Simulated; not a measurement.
Program: an electronic-structure code.

The input (input.yaml):

```yaml
crystal:
  lattice:
    - [-3.89, 3.89, 3.89]
    - [3.89, -3.89, 3.89]
    - [3.89, 3.89, -3.89]
  atoms:
    - { symbol: Zn, position: [0.49391844, 0.50011092, 0.49896605] }
    - { symbol: Ag, position: [-0.02006681, 0.00027004, -0.00752815] }
    - { symbol: F, position: [0.29226359, 0.24862698, 0.55335076] }
    - { symbol: F, position: [0.412642, 0.22642738, 0.1983071] }
    - { symbol: F, position: [0.19601681, 0.50200105, 0.30064118] }
    - { symbol: Zn, position: [-0.01357057, -0.00738077, 0.49894474] }
    - { symbol: Ag, position: [0.54960976, 0.50002904, 0.0617403] }
    - { symbol: F, position: [0.68735109, 0.77397551, 0.47372755] }
    - { symbol: F, position: [-0.04015, 0.77353431, 0.19841493] }
    - { symbol: F, position: [0.78615944, 0.09227375, 0.30071655] }
    - { symbol: Zn, position: [-0.01361402, 0.49961864, 0.00585124] }
    - { symbol: Ag, position: [0.47926676, 8.3e-07, 0.49145955] }
    - { symbol: F, position: [0.68742037, 0.22589881, -0.0742725] }
    - { symbol: F, position: [0.04366549, 0.24838799, 0.80733649] }
    - { symbol: F, position: [0.78603105, 0.49721078, 0.70581309] }
    - { symbol: Zn, position: [0.49381783, 0.00704293, 0.00584051] }
    - { symbol: Ag, position: [-0.0867953, 0.4998196, 0.42546961] }
    - { symbol: F, position: [0.29224597, 0.75100925, 0.05568994] }
    - { symbol: F, position: [0.54656856, 0.75124475, 0.80740844] }
    - { symbol: F, position: [0.19614075, -0.09264019, 0.70591671] }
    - { symbol: Cu, position: [0.23372169, 0.49978712, 0.7459634] }
total_charge: 1
basis:
  ecutwfc: 420.0
kpoints:
  mp_grid: { grid: [2, 2, 2] }
hamiltonian:
  xc: lda
scf:
  occupations: { method: gaussian, width: 0.02 }
  lower_state_search: "off"
  max_iter: 60
neb:
  images: 7
  f_tol: 0.03
  initial_path: idpp
  max_iterations: 8
  final_atoms:
    - { symbol: Zn, position: [0.50798657, 0.50080502, 0.51292659] }
    - { symbol: Ag, position: [-6.388e-05, -0.05958928, -0.04688883] }
    - { symbol: F, position: [0.2519198, 0.19362772, 0.45684499] }
    - { symbol: F, position: [0.59419811, 0.2937189, 0.30501068] }
    - { symbol: F, position: [0.25188731, 0.44611722, 0.20643571] }
    - { symbol: Zn, position: [0.00076935, -0.00643524, 0.5128786] }
    - { symbol: Ag, position: [0.50086173, 0.50856469, 0.02075648] }
    - { symbol: F, position: [0.72761183, 0.80203657, 0.54085641] }
    - { symbol: F, position: [0.00024754, 0.69969073, 0.30453947] }
    - { symbol: F, position: [0.74919356, -0.05626536, 0.20677465] }
    - { symbol: Zn, position: [0.00019537, 0.50047067, 0.00460894] }
    - { symbol: Ag, position: [0.49957434, 0.00685588, 0.51942742] }
    - { symbol: F, position: [0.74871694, 0.19352995, -0.0464667] }
    - { symbol: F, position: [0.00112497, 0.29352024, 0.71141364] }
    - { symbol: F, position: [0.72666751, 0.52827356, 0.8139148] }
    - { symbol: Zn, position: [0.49304192, -0.00617292, 0.00539388] }
    - { symbol: Ag, position: [0.0007936, 0.57756065, 0.58902436] }
    - { symbol: F, position: [0.27359337, 0.80180499, 0.0866778] }
    - { symbol: F, position: [0.40735948, 0.69988438, 0.71192003] }
    - { symbol: F, position: [0.27339295, 0.07565372, 0.81450545] }
    - { symbol: Cu, position: [0.00045699, 0.25718167, 0.26858704] }
  order_check: true
  spring: -5.0
```

Launched with:

```bash
$ dft run input.yaml --threads 2 --pin off --max-ram 5120MiB --backend cpu --events-out ev --progress --plain --runs-dir out
```

Q: What does the program answer?

A: The program refused the input.

```
Error: invalid value for `neb.spring`: must be finite and > 0; got -5 eV/Å²
```

The LDA path search behind this (21 atoms in its input) lasted 0.03 s of wall time on 2 threads of Intel Xeon at 2.8 GHz (Skylake/Cascade Lake). The host was shared, so the time is rough. The program was a development build.
